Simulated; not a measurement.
**Ge2W: the effect of functional**

Crystal: Ge2W.

```xyz
3
Lattice="-1.6489 1.6489 4.0685 1.6489 -1.6489 4.0685 1.6489 1.6489 -4.0685" Properties=species:S:1:pos:R:3 pbc="T T T"
W     0.0000    0.0000    0.0000
Ge    0.0000    0.0000    5.4250
Ge    0.0000    0.0000    2.7121
```

The cell isn't the ideal one: volume scaled by 0.98.

Alike in all runs:

- Program: an electronic-structure code
- Task: single point
- Potentials or basis: all-electron LAPW, scalar-relativistic
- Cutoff: 250 eV (chosen from the basis error)
- Basis error allowed: 0.002 eV/atom
- k mesh: 11 × 11 × 11
- Occupations: fermi-dirac, width 0.05 eV
- Spin: no spin polarisation

| functional | pressure (GPa) | largest force (eV/Å) |
| --- | --- | --- |
| LDA | -2.3 | 0.64 |
| PBEsol | 1.8 | 0.58 |
| r2SCAN | ? | ? |

**Question.** What does the run with functional r2SCAN give?

**Answer.** Pressure 3.4 GPa; largest force 0.66 eV/Å.

Caveats: the cell's inner coordinates are idealised or old, which leaves forces on the atoms.

Run times: 3 timed runs behind this (inputs of 3 atoms) needed 39 to 47 s of wall time each, on 2 threads of Arm Neoverse V1 or Arm Neoverse V2. The hosts were shared, so the times are rough. The program was a development build.
